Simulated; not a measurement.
# Li2O: a point defect seen from the nuclei (Cs on a Li site), part 4 of 4

Aim: the field gradients at and around a point defect: Cs on a Li site in Li2O, cell charge 0. The cell is a supercell built from a computed entry of the Materials Project. Planned: a single point, then a relaxation, then a check of width with dispersion, then r2SCAN.

DFT, PBE, plane-wave PAW, default files, scalar-relativistic, as far as a step names no other. The steps go on from the part before.

### 5 R2SCAN at the relaxed positions

input.yaml reads:

```yaml
crystal:
  lattice:
    - [0.0, 4.6537087638, 4.6537087638]
    - [4.6537087638, 0.0, 4.6537087638]
    - [4.6537087638, 4.6537087638, 0.0]
  atoms:
    - { symbol: Cs, position: [0.375, 0.375, 0.375] }
    - { symbol: Li, position: [0.385029099, 0.385029099, 0.864970901] }
    - { symbol: Li, position: [0.385029099, 0.864970901, 0.385029099] }
    - { symbol: Li, position: [0.385029099, 0.864970901, 0.864970901] }
    - { symbol: Li, position: [0.864970901, 0.385029099, 0.385029099] }
    - { symbol: Li, position: [0.864970901, 0.385029099, 0.864970901] }
    - { symbol: Li, position: [0.864970901, 0.864970901, 0.385029099] }
    - { symbol: Li, position: [0.875, 0.875, 0.875] }
    - { symbol: Li, position: [0.125, 0.125, 0.125] }
    - { symbol: Li, position: [0.1073359341, 0.1073359341, 0.6426640659] }
    - { symbol: Li, position: [0.1073359341, 0.6426640659, 0.1073359341] }
    - { symbol: Li, position: [0.1073359341, 0.6426640659, 0.6426640659] }
    - { symbol: Li, position: [0.6426640659, 0.1073359341, 0.1073359341] }
    - { symbol: Li, position: [0.6426640659, 0.1073359341, 0.6426640659] }
    - { symbol: Li, position: [0.6426640659, 0.6426640659, 0.1073359341] }
    - { symbol: Li, position: [0.625, 0.625, 0.625] }
    - { symbol: O, position: [-0.0014808952, -0.0014808952, -0.0014808952] }
    - { symbol: O, position: [-0.0014808952, -0.0014808952, 0.5044426856] }
    - { symbol: O, position: [-0.0014808952, 0.5044426856, -0.0014808952] }
    - { symbol: O, position: [-0.0574214808, 0.5191404936, 0.5191404936] }
    - { symbol: O, position: [0.5044426856, -0.0014808952, -0.0014808952] }
    - { symbol: O, position: [0.5191404936, -0.0574214808, 0.5191404936] }
    - { symbol: O, position: [0.5191404936, 0.5191404936, -0.0574214808] }
    - { symbol: O, position: [0.5191404936, 0.5191404936, 0.5191404936] }
kpoints:
  mp_grid: { grid: [4, 4, 4] }
scf:
  occupations: { method: fermi_dirac, width: 0.01 }
hamiltonian:
  xc: r2scan
  pseudopotentials: { kind: paw }
output:
  forces: true
  stress: true
  populations: true
  efg:
    quadrupole_moments_barn: { Cs: -0.00343, Li: -0.0401, O: -0.02558 }
    contact_densities: true
  write_density: true
  write_potential: true
  elf: true
  volumetric_format: npy
```

The run is started by

```sh
$ dft run input.yaml --threads 1 --pin off --max-ram 2560MiB --backend cpu --events-out ev --progress --plain --runs-dir out
```

Standard output:

```text
Warning: RAYON_NUM_THREADS=1 ignored (pool sized by the plan → 1); use --threads N
Cs: output.efg is read without spin–orbit coupling, which moves field gradients at and beside such atoms by some per cent and up to a factor of two; PAW files take it under magnetization.noncollinear and magnetization.spin_orbit
Engine: dft, aarch64-unknown-linux-gnu
Pseudopotentials: kind: paw
Pseudopotential: Cs, paw, valence charge 9, recommended cutoff 500 eV (meta_gga), Cs.paw
Pseudopotential: Li, paw, valence charge 3, recommended cutoff 500 eV (meta_gga), Li.paw
Pseudopotential: O, paw, valence charge 6, recommended cutoff 500 eV (meta_gga), O.paw
Functional definition: r2SCAN
  parameter k0 = 0.174
  parameter k1 = 0.065
  parameter a1 = 4.9479
  exchange = r2scan_x(k0 = k0, k1 = k1, a1 = a1)
  correlation = r2scan_c
Crystal: 24 atoms, lattice volume = 201.571 Å³
Basis set: ecut = 500 eV, 5029 PW (Γ), exchange–correlation on 192×192×192 points (64 copies of the dense FFT grid, shifted against one another)
Bands: 75, of which v1, the nominal top of the filled ones, is band 51 counted from 1 (50 counted from 0)
Symmetry: 24 space group operations
Space group: F-43m (ITA 216), of the structure as read, at distance tolerance 5.9e-5 Å
k-points: 8 of 64 (time reversal used)
Non-local potential: Cs, projectors of the file, l = 0: 3, l = 1: 2, l = 2: 2, l = 3: 2
Non-local potential: Li, projectors of the file, l = 0: 3, l = 1: 2, l = 2: 1
Non-local potential: O, projectors of the file, l = 0: 2, l = 1: 2, l = 2: 1
PAW form: soft (Blöchl's): semilocal exchange-correlation on the pseudo side does not see the compensation charge
PAW frozen core: Cs, regenerated for the run's functional (the file was generated under x = pbe(κ = 0.804, μ = 0.2195149727645171), c = pbe(β = 0.06672455060314922))
PAW frozen core: O, regenerated for the run's functional (the file was generated under x = pbe(κ = 0.804, μ = 0.2195149727645171), c = pbe(β = 0.06672455060314922))
PAW one-centre angular grid: Cs, 302 points (default); XC on 160 Gauss nodes
PAW one-centre angular grid: Li, 302 points (default); XC on 327 of its mesh's 2665 points in the sphere
PAW one-centre angular grid: O, 302 points (default); XC on 160 Gauss nodes
Initial density: superposition of atomic densities (neutral atoms: chi_scale 0, normalization atom), corrected by the library's trained network
Initial wavefunctions: pseudopotential atomic-orbital guess
Functional: x = r2scan, c = r2scan; τ floored in thin density (d = 2e-4 eV/Å³)
SCF iter   1: F=—  HF=-13328.909581 eV  |F-HF|=—  |Δ(HF+E_count)|=         —  Δρ=9.49e-3  dr2=1.95e-1  dr2_τ=6.23e-1  ethr=1.77e-3  ⟨swp⟩=6.9  Hψ=2850  notcnv=0  defer=66
preconditioner: auto → Resta (q_TF=auto, 2.435 Å⁻¹)  ε∞=2.9  [insulator: Δε(μ)=4.423 eV  Ē_g=16.109 eV  σ=0.010 eV  W_gap=1.00  n_scr=58 (ndim 8)  ℏωp=22.2 eV  f_vac=0.000  D(μ)=0.00/eV (n_scr^D=0)  ε∞_Penn≈2.9]
SCF iter   2: F=—  HF=-13329.783503 eV  |F-HF|=—  |Δ(HF+E_count)|=   8.74e-1  Δρ=4.90e-3  dr2=3.31e-2  dr2_τ=4.33e-3  ethr=1.91e-4  ⟨swp⟩=3.0  Hψ=1055  notcnv=0  defer=152
SCF iter   3: F=—  HF=-13329.789108 eV  |F-HF|=—  |Δ(HF+E_count)|=   5.60e-3  Δρ=1.56e-3  dr2=4.97e-3  dr2_τ=4.36e-4  ethr=3.25e-5  ⟨swp⟩=2.0  Hψ=667  notcnv=0  defer=152
SCF iter   4: F=—  HF=-13329.789170 eV  |F-HF|=—  |Δ(HF+E_count)|=   6.26e-5  Δρ=4.06e-4  dr2=2.36e-4  dr2_τ=2.92e-5  ethr=4.88e-6  ⟨swp⟩=2.0  Hψ=776  notcnv=0  defer=152
SCF iter   5: F=—  HF=-13329.789199 eV  |F-HF|=—  |Δ(HF+E_count)|=   2.87e-5  Δρ=1.23e-4  dr2=3.03e-5  dr2_τ=3.12e-6  ethr=2.32e-7  ⟨swp⟩=2.0  Hψ=724  notcnv=0  defer=152
SCF iter   6: F=—  HF=-13329.789066 eV  |F-HF|=—  |Δ(HF+E_count)|=   1.33e-4  Δρ=5.82e-5  dr2=5.47e-6  dr2_τ=7.50e-7  ethr=2.97e-8  ⟨swp⟩=2.0  Hψ=788  notcnv=0  defer=152
SCF iter   7: F=—  HF=-13329.789065 eV  |F-HF|=—  |Δ(HF+E_count)|=   6.39e-7  Δρ=1.02e-5  dr2=2.06e-7  dr2_τ=1.55e-8  ethr=5.36e-9  ⟨swp⟩=2.0  Hψ=697  notcnv=0  defer=152
SCF iter   8: F=-13329.789065 eV  HF=-13329.789065 eV  |F-HF|=9.90e-10  |Δ(HF+E_count)|=   4.70e-8  Δρ=2.53e-6  dr2=1.13e-8  dr2_τ=7.91e-10  ethr=9.80e-11  ⟨swp⟩=18.1  Hψ=4692  notcnv=0
SCF 1 converged in 8 iterations: F = -13329.789065 eV  dr2 = 1.13e-8
SCF converged after 8 iterations
Free energy (F): -13329.789065 eV
Harris-Foulkes:  -13329.789065 eV  (|F-HF|=9.90e-10)
Internal energy: -13329.789065 eV  (E = F + TS)
E sigma→0 (E₀):  -13329.789065 eV
Fermi energy:    7.874632 eV
--- Per-component energies (eV) ---
  E_band       = -1287.119045
  E_kinetic    = 1942.866417
  E_local      = -4514.956957  (includes V_loc(G=0)·N_el)
  E_nonlocal   = -83.727055
  E_hartree    = 1548.601094
  E_xc         = -934.569976
  E_vxc        = -1249.171546  (∫ρ·V_xc dr)
  E_paw        = -6703.576778  (= ΣΔE_a)
  E_vpaw       = -557.180818  (= ΣTr[D̂ρ^β])
  E_aug_tail   = 0.007276  (compensation charges beyond the density's cutoff)
  E_vtau       = 77.836504  (kinetic-family band-sum trace: ∫τ·v_τ [+ j·A + Jᵃ·Aᵃ] dr)
  E_ewald      = -4584.227438
  E_core_change = -0.205648  (= ΣΔE_core)
  E_smearing   = -0.000000  (= −TS)
  E_closure    = -0.000000  (closes the sum)
  Σ components = -13329.789065   (vs F -13329.789065, Δ=0.00e0)
--- Forces (eV/Å), atoms counted from 1 ---
  atom   1  Cs     0.00000000    -0.00000000     0.00000000
  atom   2  Li     0.00000000    -0.00000000     0.05949248
  atom   3  Li     0.00000000     0.05949248    -0.00000000
  atom   4  Li    -0.05949248    -0.00000000     0.00000000
  atom   5  Li     0.05949248    -0.00000000     0.00000000
  atom   6  Li     0.00000000    -0.05949248    -0.00000000
  atom   7  Li     0.00000000    -0.00000000    -0.05949248
  atom   8  Li     0.00000000    -0.00000000     0.00000000
  atom   9  Li    -0.00000000     0.00000000     0.00000000
  atom  10  Li    -0.00000000     0.00000000     0.03342630
  atom  11  Li    -0.00000000     0.03342630     0.00000000
  atom  12  Li    -0.03342630     0.00000000     0.00000000
  atom  13  Li     0.03342630     0.00000000     0.00000000
  atom  14  Li    -0.00000000    -0.03342630    -0.00000000
  atom  15  Li    -0.00000000     0.00000000    -0.03342630
  atom  16  Li     0.00000000    -0.00000000    -0.00000000
  atom  17  O     -0.02253942    -0.02253942    -0.02253942
  atom  18  O      0.02253942     0.02253942    -0.02253942
  atom  19  O      0.02253942    -0.02253942     0.02253942
  atom  20  O      0.07420837    -0.07420837    -0.07420837
  atom  21  O     -0.02253942     0.02253942     0.02253942
  atom  22  O     -0.07420837     0.07420837    -0.07420837
  atom  23  O     -0.07420837    -0.07420837     0.07420837
  atom  24  O      0.07420837     0.07420837     0.07420837
  max |Σ_I F_I| component: 5.55e-17 eV/Å
--- Stress (GPa, compression-positive) ---
       14.797425      -0.000000      -0.000000
       -0.000000      14.797425       0.000000
       -0.000000       0.000000      14.797425
  P = ⅓ Tr σ = 14.7974 GPa (147.974 kbar)
--- PAW observables at the nuclei: V_zz in 10²¹ V/m², potentials from the cell's mean, atoms counted from 1 ---
  atom   1  Cs V_zz =    -0.000000   η = 0.0000   by run symmetry: forbidden   C_q = +0.0000 MHz
            electrostatic potential = -9374.537598 V   contact ρ = 1899529.944251 e/Å³
  atom   2  Li V_zz =    +0.163196   η = 0.7450   by run symmetry: allowed   C_q = -0.1582 MHz
            electrostatic potential = -169.951824 V   contact ρ = 94.330522 e/Å³
  atom   3  Li V_zz =    +0.163196   η = 0.7450   by run symmetry: allowed   C_q = -0.1582 MHz
            electrostatic potential = -169.951824 V   contact ρ = 94.330522 e/Å³
  atom   4  Li V_zz =    +0.163196   η = 0.7450   by run symmetry: allowed   C_q = -0.1582 MHz
            electrostatic potential = -169.951824 V   contact ρ = 94.330522 e/Å³
  atom   5  Li V_zz =    +0.163196   η = 0.7450   by run symmetry: allowed   C_q = -0.1582 MHz
            electrostatic potential = -169.951824 V   contact ρ = 94.330522 e/Å³
  atom   6  Li V_zz =    +0.163196   η = 0.7450   by run symmetry: allowed   C_q = -0.1582 MHz
            electrostatic potential = -169.951824 V   contact ρ = 94.330522 e/Å³
  atom   7  Li V_zz =    +0.163196   η = 0.7450   by run symmetry: allowed   C_q = -0.1582 MHz
            electrostatic potential = -169.951824 V   contact ρ = 94.330522 e/Å³
  atom   8  Li V_zz =    +0.000000   η = 0.0000   by run symmetry: forbidden   C_q = -0.0000 MHz
            electrostatic potential = -168.841334 V   contact ρ = 94.350490 e/Å³
  atom   9  Li V_zz =    -0.000000   η = 0.0000   by run symmetry: forbidden   C_q = +0.0000 MHz
            electrostatic potential = -169.156226 V   contact ρ = 94.189359 e/Å³
  atom  10  Li V_zz =    -0.236304   η = 0.7579   by run symmetry: allowed   C_q = +0.2291 MHz
            electrostatic potential = -168.889535 V   contact ρ = 94.264300 e/Å³
  atom  11  Li V_zz =    -0.236304   η = 0.7579   by run symmetry: allowed   C_q = +0.2291 MHz
            electrostatic potential = -168.889535 V   contact ρ = 94.264300 e/Å³
  atom  12  Li V_zz =    -0.236304   η = 0.7579   by run symmetry: allowed   C_q = +0.2291 MHz
            electrostatic potential = -168.889535 V   contact ρ = 94.264300 e/Å³
  atom  13  Li V_zz =    -0.236304   η = 0.7579   by run symmetry: allowed   C_q = +0.2291 MHz
            electrostatic potential = -168.889535 V   contact ρ = 94.264300 e/Å³
  atom  14  Li V_zz =    -0.236304   η = 0.7579   by run symmetry: allowed   C_q = +0.2291 MHz
            electrostatic potential = -168.889535 V   contact ρ = 94.264300 e/Å³
  atom  15  Li V_zz =    -0.236304   η = 0.7579   by run symmetry: allowed   C_q = +0.2291 MHz
            electrostatic potential = -168.889535 V   contact ρ = 94.264300 e/Å³
  atom  16  Li V_zz =    -0.000000   η = 0.0000   by run symmetry: forbidden   C_q = +0.0000 MHz
            electrostatic potential = -173.362906 V   contact ρ = 95.035440 e/Å³
  atom  17  O  V_zz =    +0.484172   η = 0.0000   by run symmetry: allowed   C_q = -0.2995 MHz
            electrostatic potential = -621.173302 V   contact ρ = 2149.920226 e/Å³
  atom  18  O  V_zz =    +0.484172   η = 0.0000   by run symmetry: allowed   C_q = -0.2995 MHz
            electrostatic potential = -621.173302 V   contact ρ = 2149.920226 e/Å³
  atom  19  O  V_zz =    +0.484172   η = 0.0000   by run symmetry: allowed   C_q = -0.2995 MHz
            electrostatic potential = -621.173302 V   contact ρ = 2149.920226 e/Å³
  atom  20  O  V_zz =    -6.729736   η = 0.0000   by run symmetry: allowed   C_q = +4.1625 MHz
            electrostatic potential = -622.745257 V   contact ρ = 2150.772877 e/Å³
  atom  21  O  V_zz =    +0.484172   η = 0.0000   by run symmetry: allowed   C_q = -0.2995 MHz
            electrostatic potential = -621.173302 V   contact ρ = 2149.920226 e/Å³
  atom  22  O  V_zz =    -6.729736   η = 0.0000   by run symmetry: allowed   C_q = +4.1625 MHz
            electrostatic potential = -622.745257 V   contact ρ = 2150.772877 e/Å³
  atom  23  O  V_zz =    -6.729736   η = 0.0000   by run symmetry: allowed   C_q = +4.1625 MHz
            electrostatic potential = -622.745257 V   contact ρ = 2150.772877 e/Å³
  atom  24  O  V_zz =    -6.729736   η = 0.0000   by run symmetry: allowed   C_q = +4.1625 MHz
            electrostatic potential = -622.745257 V   contact ρ = 2150.772877 e/Å³
--- Band table (eV; the first three rows and the last of 8) ---
  k-point 0: bands = ["-40.8147", "-40.6237", "-40.6237", "-40.6237", "-40.6196", "-40.6196", "-40.5731", "-40.2762", "-39.6227", "-39.6207", "-39.6207", "-39.6207", "-39.6126", "-39.6126", "-36.9022", "-15.6948", "-12.5618", "-12.4568", "-12.4568", "-12.4568", "-11.8718", "-11.8718", "-11.8718", "-11.0778", "-2.4007", "-2.4007", "-2.4007", "1.4402", "1.5013", "1.5013", "1.5013", "2.3378", "2.3378", "2.5764", "2.5764", "2.5764", "3.0039", "3.0039", "3.0039", "3.5642", "3.5642", "3.7997", "3.8177", "3.8177", "3.8177", "3.8363", "3.8363", "3.8363", "4.8352", "4.8352", "4.8352", "10.0162", "10.3731", "10.3731", "10.3731", "12.5358", "12.5358", "13.5532", "13.5532", "13.5532", "13.8942", "14.7178", "14.7178", "14.7178", "16.0424", "16.1742", "16.1742", "16.1742", "16.4910", "16.4910", "16.4910", "17.7127", "17.7127", "17.7127", "18.9783"]
  k-point 1: bands = ["-40.8137", "-40.6273", "-40.6237", "-40.6237", "-40.6196", "-40.6196", "-40.5704", "-40.2763", "-39.6259", "-39.6196", "-39.6196", "-39.6175", "-39.6136", "-39.6136", "-36.9022", "-15.6942", "-12.5548", "-12.4678", "-12.4561", "-12.4561", "-11.9296", "-11.8717", "-11.8717", "-11.0036", "-2.4038", "-2.3792", "-2.3792", "1.4677", "1.5638", "1.5638", "1.7111", "2.2878", "2.2878", "2.5572", "2.5572", "2.6544", "2.7612", "2.9575", "2.9575", "3.2466", "3.4359", "3.4359", "3.5986", "3.5986", "3.7287", "3.8716", "3.8716", "4.0129", "5.1045", "5.1244", "5.1244", "10.3975", "10.6429", "10.7663", "10.7663", "12.4502", "12.4502", "12.6668", "13.2254", "13.3362", "13.3362", "14.8929", "14.8929", "15.4115", "16.3106", "16.3106", "16.4619", "16.5608", "16.6681", "16.8891", "16.8891", "17.2844", "17.2844", "17.6440", "18.4746"]
  k-point 2: bands = ["-40.8127", "-40.6305", "-40.6236", "-40.6236", "-40.6197", "-40.6197", "-40.5680", "-40.2764", "-39.6276", "-39.6180", "-39.6180", "-39.6159", "-39.6152", "-39.6152", "-36.9022", "-15.6936", "-12.5449", "-12.4820", "-12.4555", "-12.4555", "-11.9789", "-11.8716", "-11.8716", "-10.9373", "-2.4126", "-2.3571", "-2.3571", "1.6142", "1.6317", "1.6317", "2.1527", "2.1527", "2.3016", "2.3521", "2.4739", "2.7079", "2.7079", "2.7508", "2.8744", "2.8744", "3.2761", "3.2761", "3.4866", "3.4866", "3.6032", "3.8228", "3.8228", "4.0874", "5.3716", "5.3716", "5.4315", "10.8984", "11.1512", "11.4403", "11.4403", "11.6816", "12.0702", "12.0702", "12.6402", "13.0800", "13.0800", "15.4868", "15.4868", "15.9473", "15.9486", "15.9486", "16.6112", "16.8747", "16.8828", "16.8828", "17.0648", "17.5465", "17.5736", "17.5736", "17.9279"]
  k-point 7: bands = ["-40.8121", "-40.6274", "-40.6270", "-40.6270", "-40.6194", "-40.6187", "-40.5663", "-40.2765", "-39.6283", "-39.6176", "-39.6170", "-39.6170", "-39.6155", "-39.6144", "-36.9022", "-15.6932", "-12.5313", "-12.4958", "-12.4573", "-12.4546", "-12.0161", "-11.8681", "-11.8680", "-10.8964", "-2.4679", "-2.3303", "-2.3062", "1.7094", "1.8126", "1.8887", "2.1176", "2.2403", "2.2604", "2.2640", "2.2952", "2.5640", "2.5812", "2.8030", "2.9000", "2.9019", "2.9653", "3.1079", "3.3684", "3.4877", "3.4891", "3.5950", "3.7006", "4.7737", "4.9257", "5.6422", "5.6977", "11.1103", "11.2595", "11.7085", "11.7143", "12.0921", "12.1797", "12.2284", "12.5739", "12.8072", "13.2042", "14.9295", "15.0047", "15.0393", "15.4289", "16.0449", "16.8677", "16.8700", "16.9480", "17.0688", "17.3026", "17.3590", "17.4780", "17.7391", "18.0134"]
--- Löwdin populations: 24 sites ---
  site symbol       q [e]
     0     Cs      7.7299
     1     Li      2.2748
     2     Li      2.2748
     3     Li      2.2748
     4     Li      2.2748
     5     Li      2.2748
     6     Li      2.2748
     7     Li      2.2655
     8     Li      2.2593
     9     Li      2.2833
    10     Li      2.2833
    11     Li      2.2833
    12     Li      2.2833
    13     Li      2.2833
    14     Li      2.2833
    15     Li      2.2608
    16      O      7.3093
    17      O      7.3093
    18      O      7.3093
    19      O      7.3430
    20      O      7.3093
    21      O      7.3430
    22      O      7.3430
    23      O      7.3430
  spilling = 0.014973 (of n_electrons = 102.000000)
```

Wall time 36 s (1 thread of Arm Neoverse V1, shared host); peak memory 0.88 GiB.

At the end: gap on the mesh 4.30 eV, largest force 0.129 eV/Å, pressure 14.8 GPa.

Beside the values of step 3 (V_zz in 10²¹ V/m²):

| site | atoms | V_zz, PBE relaxed | V_zz, r2SCAN | η, PBE relaxed | η, r2SCAN |
| --- | --- | --- | --- | --- | --- |
| Cs | 1 | 0.00 | 0.00 | – | – |
| O20 | 20, 22, 23, … | -6.35 | -6.73 | 0.00 | 0.00 |
| Li10 | 10, 11, 12, … | -0.22 | -0.24 | 0.77 | 0.76 |
| Li2 | 2, 3, 4, … | 0.16 | 0.16 | 0.70 | 0.75 |
| O17 | 17, 18, 19, … | 0.48 | 0.48 | 0.00 | 0.00 |
| Li16 | 16 | 0.00 | 0.00 | – | – |
| Li9 | 9 | 0.00 | 0.00 | – | – |
| Li8 | 8 | 0.00 | 0.00 | – | – |

The sizes of the gradients above 0.15 moved by 5 % in the median, 6 % at the site that moves most (small gradients counted from 0.15; O20, -6.35 to -6.73). The cutoff follows the datasets, from 420 to 500 eV.

### 6 Spectra that follow from step 3

¹⁷O (I = 5/2, Q = -25.58 mb) in zero field: pure quadrupole lines, for atoms at rest. Strengths are squared matrix elements for a powder, against the strongest line of the same site.

| site | count | line (MHz) | strength |
| --- | --- | --- | --- |
| O20 | 4 | 0.589 | 1.00 |
| O20 | 4 | 1.18 | 0.62 |
| O17 | 4 | 0.044 | 1.00 |
| O17 | 4 | 0.089 | 0.63 |

### 7 Outcome

The summary covers parts 1 to 4.

| quantity | value |
| --- | --- |
| state (step 3) | gap on the mesh 3.68 eV, largest force 0.016 eV/Å, pressure 17.1 GPa |
| V_zz by site, step 3 (10²¹ V/m²) | Cs 0.00, O20 -6.35, Li10 -0.22, Li2 0.16, O17 0.48, Li16 0.00, Li9 0.00, Li8 0.00 |
| largest C_Q in size, step 3 | 3.93 MHz, ¹⁷O at O20 |
| step 3 (ions relaxed) against step 2 | 97 % in the median, over a factor of two at the site that moves most (small gradients counted from 0.15; O17, -0.18 to 0.48), with a change of sign at Li10, O17 |
| step 4 (scf.occupations.width = 0.001, hamiltonian.dispersion = d3bjatm) against step 2, before relaxation | less than 0.1 % at any site |
| step 5 (r2SCAN) against step 3 | 5 % in the median, 6 % at the site that moves most (small gradients counted from 0.15; O20, -6.35 to -6.73) |

In words: The largest gradient sits at O20 (7 Li at 1.71–2.22 Å, 1 Cs at 2.32 Å). The runs allow no spin. The relaxation kept the symmetry F-43m, so a distorted place of lower energy may have been missed. Relaxing moved atoms by up to 0.31 Å and single gradients by over a factor of two in size (gradients over 0.15 counted), so at some sites the starting positions were a poor guide. Between PBE relaxed and r2SCAN the gradients differ by up to 6 %. The ¹⁷O zero-field lines reach up to 1.18 MHz, for nuclei at rest; thermal motion mostly lowers such lines a little. The defect repeats with the cell of 24 atoms, so it feels its images: sites between two images don't show the values beside a lone defect, and zeros or small values of η there can come from the images' arrangement. The relaxation keeps the site symmetry -43m of the start, so the impurity can't leave its site; a start off the site could end lower. In separate tests V_zz from these PAW files lay typically within 2 to 3 % of all-electron values, with misses above 10 % on Li. The cell keeps the host's lattice, where the PBE pressure is 17 GPa. The gap, too, lacks spin–orbit coupling.

These are semilocal Kohn-Sham gaps, which aren't the measured quantity. Such gaps usually fall short of the measured ones.
